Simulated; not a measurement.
## Cu2BrCl under changes of volume

One of the cells (18.032 Å³/atom); the others are scaled copies at fixed shape and fractional positions:

```
CELL_PARAMETERS angstrom
1.85551 1.07128 6.04751
-1.85551 1.07128 6.04751
0.00000 -2.14256 6.04751
ATOMIC_POSITIONS crystal
Br 0.00000 0.00000 0.00000
Cu 0.75160 0.75160 0.75160
Cu 0.24840 0.24840 0.24840
Cl 0.50000 0.50000 0.50000
```

The cell comes from a database or a generator and needn't be the stable form of this composition.

* Program: an electronic-structure code
* Functional: PBE
* Potentials or basis: built-in PAW
* Cutoff: 420 eV (not typed: the program's choice for these potentials)
* k mesh: 8 × 8 × 8
* Occupations: fermi-dirac, width 0.05 eV
* Spin: no spin polarisation

```tsv
volume (Å³/atom)	energy over the lowest point (meV/atom)	pressure (GPa)	largest force (eV/Å)
16.950	?	?	?
17.310	12.11	3.8	0.152
17.671	5.16	2.4	0.131
18.032	1.24	1.1	0.112
18.392	0.00	0.0	0.095
18.753	1.14	-1.0	0.079
19.113	4.39	-1.9	0.065
```

Problem. What does the run at 16.950 Å³/atom give?

Solution. Energy over the lowest point 22.48 meV/atom; pressure 5.4 GPa; largest force 0.176 eV/Å.

Worked out: A Birch-Murnaghan fit of order 3 (a polynomial in V^(-2/3)) to the other rows has its minimum at 18.39 Å³/atom with B0 = V·E''(V) = 54 GPa and B' = 5.0 at fixed shape and positions, which overstates the stiffness. It gives 22.43 meV/atom at 16.950 Å³/atom, against the run's 22.48, and -dE/dV = 5.4 GPa, against 5.4.

Energies are extrapolated to zero smearing.

Caveats: the run has no spin polarisation (some runs).

Run times: 7 timed runs behind this (PBE single point; inputs of 4 atoms) took 3.6 to 5.8 s of wall time each (median 4 s), on 2 threads of Arm Neoverse V1. Launch command: `dft run input.yaml --threads 2 --pin off --max-ram 5120MiB --backend cpu --events-out ev --progress --plain --runs-dir out`. The hosts were shared, so the times are rough. The program was a development build.
